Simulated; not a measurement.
# GaAsH (doublet): PBE, r2SCAN, PBE0, B3LYP, wB97M-V, B2PLYP, RPA-PBE over vertical spin and charge gaps, cc-pVTZ, part 2 of 3

Gaussian basis; cc-pVTZ, all electrons in the functionals, frozen cores in the correlation of double hybrids and RPA. The steps go on from the part before.

## Step 13: PBE0, charge 1, triplet

File in.yaml:

```yaml
crystal:
  periodic: [false, false, false]
  atoms:
    - {symbol: Ga, position_ang: [0.000000, 0.000000, 0.222200]}
    - {symbol: As, position_ang: [0.000000, 0.000000, -2.000200]}
    - {symbol: H, position_ang: [0.000000, 0.000000, 1.778000]}
basis:
  gaussian: {orbitals: cc-pVTZ}
total_charge: 1
magnetization: {spin_polarized: true, initial_magnetization: 2}
hamiltonian: {xc: {name: PBE0}}
output: {forces: true, orbitals: {seedname: orbitals}}
```

Run with:

```
$ dft run in.yaml --threads 1 --pin off --events-out ev --progress --plain --max-ram 4096MiB --backend cpu
```

What it wrote:

```text
Functional definition: PBE0
  name "PBE0"
  cite "Adamo & Barone, J. Chem. Phys. 110, 6158 (1999) doi:10.1063/1.478522"
  cite "Perdew, Burke & Ernzerhof, Phys. Rev. Lett. 77, 3865 (1996) doi:10.1103/PhysRevLett.77.3865"
  parent pbe
  parameter a = 0.25
  parameter kappa = 0.804
  parameter beta = 0.06672455060314922
  exchange = (1 - a)*pbe_x(kappa = kappa, mu = beta*pi^2/3) + a*exact_x
  correlation = pbe_c(beta = beta)
649 factors; integrals over basis functions are off by at most 1.8e-3 eV
mean field evaluation 1: about -113213.8480 eV, gradient 1.2e1 eV
mean field evaluation 2: about -113213.9945 eV, gradient 1.3e1 eV
mean field evaluation 4: about -113214.6429 eV, gradient 3.2e-1 eV
mean field evaluation 8: about -113214.6576 eV, gradient 3.4e-2 eV
mean field evaluation 16: about -113214.6576 eV, gradient 2.3e-5 eV
mean field -113214.65759028 eV, -4160.5619267916 hartree, gradient 2.3e-5 eV, S^2 2.005031; 0 other end points of the search recorded, 0 dependent functions left out
the calculation of the forces begins
reference -113214.65761954 eV, -4160.5619278668 hartree; 33, 31 occupied and 67, 69 virtual orbitals, 649 factors
Total energy: -113214.65761954 eV, -4160.5619278668 hartree
Atom 0 at     0.000000     0.000000     0.222200 Å, force    -0.000000    -0.000000     2.377794 eV/Å
Atom 1 at     0.000000     0.000000    -2.000200 Å, force     0.000000    -0.000000    -2.123323 eV/Å
Atom 2 at     0.000000     0.000000     1.778000 Å, force     0.000000    -0.000000    -0.254471 eV/Å
Dipole moment:     0.000000     0.000000     0.413134 e Å
```

Wall time 4.6 s (1 thread of AMD EPYC 7R13, shared host); peak memory 0.26 GiB.

From the report: ⟨S²⟩ of the determinant 2.005 (pure triplet: 2.00).

From charge 0, doublet: +742.6 kJ/mol.

## Step 14: B3LYP, charge 0, doublet

File in.yaml:

```yaml
crystal:
  periodic: [false, false, false]
  atoms:
    - {symbol: Ga, position_ang: [0.000000, 0.000000, 0.222200]}
    - {symbol: As, position_ang: [0.000000, 0.000000, -2.000200]}
    - {symbol: H, position_ang: [0.000000, 0.000000, 1.778000]}
basis:
  gaussian: {orbitals: cc-pVTZ}
magnetization: {spin_polarized: true, initial_magnetization: 1}
hamiltonian: {xc: {name: B3LYP}}
```

Launched as before.

What it wrote, cut to the lines that bear on the results:

```text
Functional definition: B3LYP
  name "B3LYP"
  cite "Stephens, Devlin, Chabalowski & Frisch, J. Phys. Chem. 98, 11623 (1994) doi:10.1021/j100096a001"
  cite "Becke, Phys. Rev. A 38, 3098 (1988) doi:10.1103/PhysRevA.38.3098"
  cite "Lee, Yang & Parr, Phys. Rev. B 37, 785 (1988) doi:10.1103/PhysRevB.37.785"
  cite "Vosko, Wilk & Nusair, Can. J. Phys. 58, 1200 (1980) doi:10.1139/p80-159"
[...]
649 factors; integrals over basis functions are off by at most 1.8e-3 eV
[...]
mean field -113239.24238278 eV, -4161.4654012518 hartree, gradient 6.4e-6 eV, S^2 0.753761; 2 other end points of the search recorded, 0 dependent functions left out
reference -113239.24258044 eV, -4161.4654085158 hartree; 33, 32 occupied and 67, 68 virtual orbitals, 649 factors
Total energy: -113239.24258044 eV, -4161.4654085158 hartree
```

Run time: 6.5 s. Hardware: 1 thread of AMD EPYC 7R13, shared host; peak memory 0.25 GiB.

From the report: ⟨S²⟩ of the determinant 0.754 (pure doublet: 0.75).

## Step 15: B3LYP, charge 0, quartet

Changes to in.yaml since step 14:

```diff
@@ -8,3 +8,3 @@
   gaussian: {orbitals: cc-pVTZ}
-magnetization: {spin_polarized: true, initial_magnetization: 1}
+magnetization: {spin_polarized: true, initial_magnetization: 3}
 hamiltonian: {xc: {name: B3LYP}}
```

Launched as before.

What it wrote, cut to the lines that bear on the results:

```text
Functional definition: B3LYP
  name "B3LYP"
  cite "Stephens, Devlin, Chabalowski & Frisch, J. Phys. Chem. 98, 11623 (1994) doi:10.1021/j100096a001"
  cite "Becke, Phys. Rev. A 38, 3098 (1988) doi:10.1103/PhysRevA.38.3098"
  cite "Lee, Yang & Parr, Phys. Rev. B 37, 785 (1988) doi:10.1103/PhysRevB.37.785"
  cite "Vosko, Wilk & Nusair, Can. J. Phys. 58, 1200 (1980) doi:10.1139/p80-159"
[...]
649 factors; integrals over basis functions are off by at most 1.8e-3 eV
[...]
mean field -113236.73726779 eV, -4161.3733399741 hartree, gradient 7.1e-6 eV, S^2 3.756583; 7 other end points of the search recorded, 0 dependent functions left out
reference -113236.73746320 eV, -4161.3733471553 hartree; 34, 31 occupied and 66, 69 virtual orbitals, 649 factors
Total energy: -113236.73746320 eV, -4161.3733471553 hartree
```

It took 20 s on 1 thread of AMD EPYC 7R13, shared host; peak memory 0.27 GiB.

From the report: ⟨S²⟩ of the determinant 3.757 (pure quartet: 3.75).

From charge 0, doublet: +241.7 kJ/mol.

## Step 16: B3LYP, charge 1, singlet

Changes to in.yaml since step 15:

```diff
@@ -8,3 +8,4 @@
   gaussian: {orbitals: cc-pVTZ}
-magnetization: {spin_polarized: true, initial_magnetization: 3}
+total_charge: 1
+magnetization: {spin_polarized: true, initial_magnetization: 0}
 hamiltonian: {xc: {name: B3LYP}}
```

Same command.

What it wrote, cut to the lines that bear on the results:

```text
Functional definition: B3LYP
  name "B3LYP"
  cite "Stephens, Devlin, Chabalowski & Frisch, J. Phys. Chem. 98, 11623 (1994) doi:10.1021/j100096a001"
  cite "Becke, Phys. Rev. A 38, 3098 (1988) doi:10.1103/PhysRevA.38.3098"
  cite "Lee, Yang & Parr, Phys. Rev. B 37, 785 (1988) doi:10.1103/PhysRevB.37.785"
  cite "Vosko, Wilk & Nusair, Can. J. Phys. 58, 1200 (1980) doi:10.1139/p80-159"
[...]
649 factors; integrals over basis functions are off by at most 1.8e-3 eV
[...]
mean field -113231.18033711 eV, -4161.1691265380 hartree, gradient 1.3e-5 eV, S^2 1.005038; 5 other end points of the search recorded, 0 dependent functions left out
reference -113231.18054132 eV, -4161.1691340427 hartree; 32, 32 occupied and 68, 68 virtual orbitals, 649 factors
Total energy: -113231.18054132 eV, -4161.1691340427 hartree
```

It took 14 s on 1 thread of AMD EPYC 7R13, shared host; peak memory 0.3 GiB.

From the report: ⟨S²⟩ of the determinant 1.005 (pure singlet: 0.00). The determinant is far from a pure spin state, so its energy mixes those of several spin states (harmless only where they are near-degenerate, as at dissociation).

From charge 0, doublet: +777.9 kJ/mol.

## Step 17: B3LYP, charge 1, triplet

Changes to in.yaml since step 16:

```diff
@@ -9,3 +9,3 @@
 total_charge: 1
-magnetization: {spin_polarized: true, initial_magnetization: 0}
+magnetization: {spin_polarized: true, initial_magnetization: 2}
 hamiltonian: {xc: {name: B3LYP}}
```

The command is unchanged.

What it wrote, cut to the lines that bear on the results:

```text
Functional definition: B3LYP
  name "B3LYP"
  cite "Stephens, Devlin, Chabalowski & Frisch, J. Phys. Chem. 98, 11623 (1994) doi:10.1021/j100096a001"
  cite "Becke, Phys. Rev. A 38, 3098 (1988) doi:10.1103/PhysRevA.38.3098"
  cite "Lee, Yang & Parr, Phys. Rev. B 37, 785 (1988) doi:10.1103/PhysRevB.37.785"
  cite "Vosko, Wilk & Nusair, Can. J. Phys. 58, 1200 (1980) doi:10.1139/p80-159"
[...]
649 factors; integrals over basis functions are off by at most 1.8e-3 eV
[...]
mean field -113231.41672120 eV, -4161.1778134932 hartree, gradient 8.6e-5 eV, S^2 2.003327; 0 other end points of the search recorded, 0 dependent functions left out
reference -113231.41692679 eV, -4161.1778210487 hartree; 33, 31 occupied and 67, 69 virtual orbitals, 649 factors
Total energy: -113231.41692679 eV, -4161.1778210487 hartree
```

Wall time 3.8 s (1 thread of AMD EPYC 7R13, shared host); peak memory 0.26 GiB.

From the report: ⟨S²⟩ of the determinant 2.003 (pure triplet: 2.00).

From charge 0, doublet: +755.1 kJ/mol.

## Step 18: wB97M-V, charge 0, doublet

Changes to in.yaml since step 17:

```diff
@@ -8,4 +8,4 @@
   gaussian: {orbitals: cc-pVTZ}
-total_charge: 1
-magnetization: {spin_polarized: true, initial_magnetization: 2}
-hamiltonian: {xc: {name: B3LYP}}
+magnetization: {spin_polarized: true, initial_magnetization: 1}
+hamiltonian: {xc: {name: wB97M-V}}
+output: {forces: true, orbitals: {seedname: orbitals}}
```

The command is unchanged.

What it wrote:

```text
Functional definition: wB97M-V
  name "wB97M-V"
  cite "Mardirossian & Head-Gordon, J. Chem. Phys. 144, 214110 (2016) doi:10.1063/1.4952647"
  cite "Becke, J. Chem. Phys. 107, 8554 (1997) doi:10.1063/1.475007"
  cite "Vydrov & Van Voorhis, J. Chem. Phys. 133, 244103 (2010) doi:10.1063/1.3521275"
  # Of w^i u^j: cxij and so on, Table III.
  parameter omega = 0.3/bohr
  parameter cx = 0.15
  parameter cx01 = 1.007
  parameter cx10 = 0.259
  parameter css00 = 0.443
  parameter css04 = -1.437
  parameter css10 = -4.535
  parameter css20 = -3.390
  parameter css43 = 4.278
  parameter cos00 = 1.000
  parameter cos10 = 1.358
  parameter cos20 = 2.924
  parameter cos21 = -8.812
  parameter cos60 = -1.390
  parameter cos61 = 9.142
  parameter b = 6.0
  parameter c = 0.01
  gx(w, u) = 1 - cx + cx01*u + cx10*w
  gss(w, u) = css00 + css04*u^4 + css10*w + css20*w^2 + css43*w^4*u^3
  gos(w, u) = cos00 + cos10*w + (cos20 + cos21*u)*w^2 + (cos60 + cos61*u)*w^6
  exchange = spin_sum(e_x_unif_sr(omega)*gx(b97_w, b97_u_x)) + cx*exact_x_sr(omega) + exact_x_lr(omega)
  correlation = spin_sum(e_c_pw_mod_same_spin*gss(b97_w, b97_u_same))
      + integral(e_c_pw_mod_opposite_spin*gos(b97_w_opposite, b97_u_opposite)) + vv10(b, c)
649 factors; integrals over basis functions are off by at most 1.8e-3 eV
159 factors; integrals over basis functions are off by at most 5.1e-5 eV
mean field evaluation 1: about -113229.3574 eV, gradient 1.3e1 eV
mean field evaluation 2: about -113229.6390 eV, gradient 1.3e1 eV
mean field evaluation 4: about -113230.3181 eV, gradient 4.5e-1 eV
mean field evaluation 8: about -113230.3281 eV, gradient 3.2e-2 eV
mean field evaluation 16: about -113230.3282 eV, gradient 8.3e-4 eV
mean field -113230.32819318 eV, -4161.1378108263 hartree, gradient 5.6e-5 eV, S^2 0.754374; 0 other end points of the search recorded, 0 dependent functions left out
the calculation of the forces begins
reference -113230.32823050 eV, -4161.1378121978 hartree; 33, 32 occupied and 67, 68 virtual orbitals, 649 factors
Total energy: -113230.32823050 eV, -4161.1378121978 hartree
Atom 0 at     0.000000     0.000000     0.222200 Å, force    -0.000000    -0.000000    -0.001313 eV/Å
Atom 1 at     0.000000     0.000000    -2.000200 Å, force    -0.000000    -0.000000     0.163183 eV/Å
Atom 2 at     0.000000     0.000000     1.778000 Å, force     0.000000    -0.000000    -0.161869 eV/Å
Dipole moment:     0.000000     0.000000     0.511650 e Å
```

Run time: 18 s. Hardware: 1 thread of AMD EPYC 7R13, shared host; peak memory 0.39 GiB.

From the report: ⟨S²⟩ of the determinant 0.754 (pure doublet: 0.75).

## Step 19: wB97M-V, charge 0, quartet

Changes to in.yaml since step 18:

```diff
@@ -8,3 +8,3 @@
   gaussian: {orbitals: cc-pVTZ}
-magnetization: {spin_polarized: true, initial_magnetization: 1}
+magnetization: {spin_polarized: true, initial_magnetization: 3}
 hamiltonian: {xc: {name: wB97M-V}}
```

The command is unchanged.

What it wrote:

```text
Functional definition: wB97M-V
  name "wB97M-V"
  cite "Mardirossian & Head-Gordon, J. Chem. Phys. 144, 214110 (2016) doi:10.1063/1.4952647"
  cite "Becke, J. Chem. Phys. 107, 8554 (1997) doi:10.1063/1.475007"
  cite "Vydrov & Van Voorhis, J. Chem. Phys. 133, 244103 (2010) doi:10.1063/1.3521275"
  # Of w^i u^j: cxij and so on, Table III.
  parameter omega = 0.3/bohr
  parameter cx = 0.15
  parameter cx01 = 1.007
  parameter cx10 = 0.259
  parameter css00 = 0.443
  parameter css04 = -1.437
  parameter css10 = -4.535
  parameter css20 = -3.390
  parameter css43 = 4.278
  parameter cos00 = 1.000
  parameter cos10 = 1.358
  parameter cos20 = 2.924
  parameter cos21 = -8.812
  parameter cos60 = -1.390
  parameter cos61 = 9.142
  parameter b = 6.0
  parameter c = 0.01
  gx(w, u) = 1 - cx + cx01*u + cx10*w
  gss(w, u) = css00 + css04*u^4 + css10*w + css20*w^2 + css43*w^4*u^3
  gos(w, u) = cos00 + cos10*w + (cos20 + cos21*u)*w^2 + (cos60 + cos61*u)*w^6
  exchange = spin_sum(e_x_unif_sr(omega)*gx(b97_w, b97_u_x)) + cx*exact_x_sr(omega) + exact_x_lr(omega)
  correlation = spin_sum(e_c_pw_mod_same_spin*gss(b97_w, b97_u_same))
      + integral(e_c_pw_mod_opposite_spin*gos(b97_w_opposite, b97_u_opposite)) + vv10(b, c)
649 factors; integrals over basis functions are off by at most 1.8e-3 eV
159 factors; integrals over basis functions are off by at most 5.1e-5 eV
mean field evaluation 1: about -113226.5973 eV, gradient 1.1e1 eV
mean field evaluation 2: about -113227.0488 eV, gradient 6.9e0 eV
mean field evaluation 4: about -113227.1806 eV, gradient 3.2e-1 eV
mean field evaluation 8: about -113227.1918 eV, gradient 3.2e-2 eV
mean field evaluation 16: about -113227.1919 eV, gradient 3.1e-4 eV
mean field evaluation 32: about -113226.5973 eV, gradient 1.1e1 eV
mean field -113227.96959768 eV, -4161.0511340404 hartree, gradient 1.1e-5 eV, S^2 3.757261; 4 other end points of the search recorded, 0 dependent functions left out
the calculation of the forces begins
reference -113227.96963292 eV, -4161.0511353354 hartree; 34, 31 occupied and 66, 69 virtual orbitals, 649 factors
Total energy: -113227.96963292 eV, -4161.0511353354 hartree
Atom 0 at     0.000000     0.000000     0.222200 Å, force    -0.000000    -0.000000     3.328981 eV/Å
Atom 1 at     0.000000     0.000000    -2.000200 Å, force     0.000000     0.000000    -2.830118 eV/Å
Atom 2 at     0.000000     0.000000     1.778000 Å, force     0.000000    -0.000000    -0.498863 eV/Å
Dipole moment:     0.000000     0.000000    -0.168011 e Å
```

Wall time 40 s (1 thread of AMD EPYC 7R13, shared host); peak memory 0.45 GiB.

From the report: ⟨S²⟩ of the determinant 3.757 (pure quartet: 3.75).

From charge 0, doublet: +227.6 kJ/mol.

## Step 20: wB97M-V, charge 1, singlet

Changes to in.yaml since step 19:

```diff
@@ -8,3 +8,4 @@
   gaussian: {orbitals: cc-pVTZ}
-magnetization: {spin_polarized: true, initial_magnetization: 3}
+total_charge: 1
+magnetization: {spin_polarized: true, initial_magnetization: 0}
 hamiltonian: {xc: {name: wB97M-V}}
```

Launched as before.

What it wrote:

```text
Functional definition: wB97M-V
  name "wB97M-V"
  cite "Mardirossian & Head-Gordon, J. Chem. Phys. 144, 214110 (2016) doi:10.1063/1.4952647"
  cite "Becke, J. Chem. Phys. 107, 8554 (1997) doi:10.1063/1.475007"
  cite "Vydrov & Van Voorhis, J. Chem. Phys. 133, 244103 (2010) doi:10.1063/1.3521275"
  # Of w^i u^j: cxij and so on, Table III.
  parameter omega = 0.3/bohr
  parameter cx = 0.15
  parameter cx01 = 1.007
  parameter cx10 = 0.259
  parameter css00 = 0.443
  parameter css04 = -1.437
  parameter css10 = -4.535
  parameter css20 = -3.390
  parameter css43 = 4.278
  parameter cos00 = 1.000
  parameter cos10 = 1.358
  parameter cos20 = 2.924
  parameter cos21 = -8.812
  parameter cos60 = -1.390
  parameter cos61 = 9.142
  parameter b = 6.0
  parameter c = 0.01
  gx(w, u) = 1 - cx + cx01*u + cx10*w
  gss(w, u) = css00 + css04*u^4 + css10*w + css20*w^2 + css43*w^4*u^3
  gos(w, u) = cos00 + cos10*w + (cos20 + cos21*u)*w^2 + (cos60 + cos61*u)*w^6
  exchange = spin_sum(e_x_unif_sr(omega)*gx(b97_w, b97_u_x)) + cx*exact_x_sr(omega) + exact_x_lr(omega)
  correlation = spin_sum(e_c_pw_mod_same_spin*gss(b97_w, b97_u_same))
      + integral(e_c_pw_mod_opposite_spin*gos(b97_w_opposite, b97_u_opposite)) + vv10(b, c)
649 factors; integrals over basis functions are off by at most 1.8e-3 eV
159 factors; integrals over basis functions are off by at most 5.1e-5 eV
mean field evaluation 1: about -113221.0447 eV, gradient 1.0e1 eV
mean field evaluation 2: about -113221.4248 eV, gradient 8.2e0 eV
mean field evaluation 4: about -113221.6324 eV, gradient 2.6e-1 eV
mean field evaluation 8: about -113221.6375 eV, gradient 1.3e-2 eV
mean field evaluation 16: about -113221.6375 eV, gradient 1.2e-5 eV
mean field evaluation 32: about -113222.3849 eV, gradient 6.7e-1 eV
mean field evaluation 64: about -113222.4112 eV, gradient 3.5e-4 eV
mean field -113222.41124600 eV, -4160.8468683839 hartree, gradient 7.2e-5 eV, S^2 1.004506; 6 other end points of the search recorded, 0 dependent functions left out
the calculation of the forces begins
reference -113222.41128710 eV, -4160.8468698941 hartree; 32, 32 occupied and 68, 68 virtual orbitals, 649 factors
Total energy: -113222.41128710 eV, -4160.8468698941 hartree
Atom 0 at     0.000000     0.000000     0.222200 Å, force    -0.000000    -0.000000     2.408860 eV/Å
Atom 1 at     0.000000     0.000000    -2.000200 Å, force    -0.000000     0.000000    -1.959120 eV/Å
Atom 2 at     0.000000     0.000000     1.778000 Å, force     0.000000    -0.000000    -0.449740 eV/Å
Dipole moment:     0.000000     0.000000     0.415543 e Å
```

Wall time 57 s (1 thread of AMD EPYC 7R13, shared host); peak memory 0.44 GiB.

From the report: ⟨S²⟩ of the determinant 1.005 (pure singlet: 0.00). The determinant is far from a pure spin state, so its energy mixes those of several spin states (harmless only where they are near-degenerate, as at dissociation).

From charge 0, doublet: +763.9 kJ/mol.

## Step 21: wB97M-V, charge 1, triplet

Changes to in.yaml since step 20:

```diff
@@ -9,3 +9,3 @@
 total_charge: 1
-magnetization: {spin_polarized: true, initial_magnetization: 0}
+magnetization: {spin_polarized: true, initial_magnetization: 2}
 hamiltonian: {xc: {name: wB97M-V}}
```

The command is unchanged.

What it wrote:

```text
Functional definition: wB97M-V
  name "wB97M-V"
  cite "Mardirossian & Head-Gordon, J. Chem. Phys. 144, 214110 (2016) doi:10.1063/1.4952647"
  cite "Becke, J. Chem. Phys. 107, 8554 (1997) doi:10.1063/1.475007"
  cite "Vydrov & Van Voorhis, J. Chem. Phys. 133, 244103 (2010) doi:10.1063/1.3521275"
  # Of w^i u^j: cxij and so on, Table III.
  parameter omega = 0.3/bohr
  parameter cx = 0.15
  parameter cx01 = 1.007
  parameter cx10 = 0.259
  parameter css00 = 0.443
  parameter css04 = -1.437
  parameter css10 = -4.535
  parameter css20 = -3.390
  parameter css43 = 4.278
  parameter cos00 = 1.000
  parameter cos10 = 1.358
  parameter cos20 = 2.924
  parameter cos21 = -8.812
  parameter cos60 = -1.390
  parameter cos61 = 9.142
  parameter b = 6.0
  parameter c = 0.01
  gx(w, u) = 1 - cx + cx01*u + cx10*w
  gss(w, u) = css00 + css04*u^4 + css10*w + css20*w^2 + css43*w^4*u^3
  gos(w, u) = cos00 + cos10*w + (cos20 + cos21*u)*w^2 + (cos60 + cos61*u)*w^6
  exchange = spin_sum(e_x_unif_sr(omega)*gx(b97_w, b97_u_x)) + cx*exact_x_sr(omega) + exact_x_lr(omega)
  correlation = spin_sum(e_c_pw_mod_same_spin*gss(b97_w, b97_u_same))
      + integral(e_c_pw_mod_opposite_spin*gos(b97_w_opposite, b97_u_opposite)) + vv10(b, c)
649 factors; integrals over basis functions are off by at most 1.8e-3 eV
159 factors; integrals over basis functions are off by at most 5.1e-5 eV
mean field evaluation 1: about -113222.1692 eV, gradient 1.0e1 eV
mean field evaluation 2: about -113222.5253 eV, gradient 8.0e0 eV
mean field evaluation 4: about -113222.7106 eV, gradient 2.8e-1 eV
mean field evaluation 8: about -113222.7183 eV, gradient 1.1e-2 eV
mean field evaluation 16: about -113222.7183 eV, gradient 4.5e-5 eV
mean field -113222.71832861 eV, -4160.8581534615 hartree, gradient 4.5e-5 eV, S^2 2.003570; 0 other end points of the search recorded, 0 dependent functions left out
the calculation of the forces begins
reference -113222.71836954 eV, -4160.8581549656 hartree; 33, 31 occupied and 67, 69 virtual orbitals, 649 factors
Total energy: -113222.71836954 eV, -4160.8581549656 hartree
Atom 0 at     0.000000     0.000000     0.222200 Å, force    -0.000000    -0.000000     2.444948 eV/Å
Atom 1 at     0.000000     0.000000    -2.000200 Å, force    -0.000000    -0.000000    -2.008312 eV/Å
Atom 2 at     0.000000     0.000000     1.778000 Å, force     0.000000     0.000000    -0.436637 eV/Å
Dipole moment:     0.000000     0.000000     0.429395 e Å
```

Run time: 15 s. Hardware: 1 thread of AMD EPYC 7R13, shared host; peak memory 0.39 GiB.

From the report: ⟨S²⟩ of the determinant 2.004 (pure triplet: 2.00).

From charge 0, doublet: +734.2 kJ/mol.

## Step 22: B2PLYP, charge 0, doublet

File in.yaml:

```yaml
crystal:
  periodic: [false, false, false]
  atoms:
    - {symbol: Ga, position_ang: [0.000000, 0.000000, 0.222200]}
    - {symbol: As, position_ang: [0.000000, 0.000000, -2.000200]}
    - {symbol: H, position_ang: [0.000000, 0.000000, 1.778000]}
basis:
  gaussian: {orbitals: cc-pVTZ}
magnetization: {spin_polarized: true, initial_magnetization: 1}
hamiltonian: {xc: {name: B2PLYP}}
correlation: {electrons: outside_noble_gas}
```

Same command.

What it wrote, cut to the lines that bear on the results:

```text
Functional definition: B2PLYP
  name "B2PLYP"
  cite "Grimme, J. Chem. Phys. 124, 034108 (2006) doi:10.1063/1.2148954"
  cite "Becke, Phys. Rev. A 38, 3098 (1988) doi:10.1103/PhysRevA.38.3098"
  cite "Lee, Yang & Parr, Phys. Rev. B 37, 785 (1988) doi:10.1103/PhysRevB.37.785"
[...]
649 factors; integrals over basis functions are off by at most 1.8e-3 eV
[...]
mean field -113212.52804019 eV, -4160.4836672692 hartree, gradient 8.1e-6 eV, S^2 0.758040; 3 other end points of the search recorded, 0 dependent functions left out
28 core orbitals not correlated: weight in the atoms' cores, before any rotation towards them, 0.994 or more for the frozen orbitals, at most 0.004 for the correlated occupied ones
reference -113212.52816564 eV, -4160.4836718796 hartree; 5, 4 occupied and 67, 68 virtual orbitals, 649 factors
second order -6.00921635 eV of doubles, -0.00000000 eV of singles
Total energy: -113214.15065406 eV, -4160.5432972291 hartree
```

Wall time 10 s (1 thread of AMD EPYC 7R13, shared host); peak memory 0.26 GiB.

From the report: ⟨S²⟩ of the determinant 0.758 (pure doublet: 0.75).

(Part 2 of 3 ends here.)
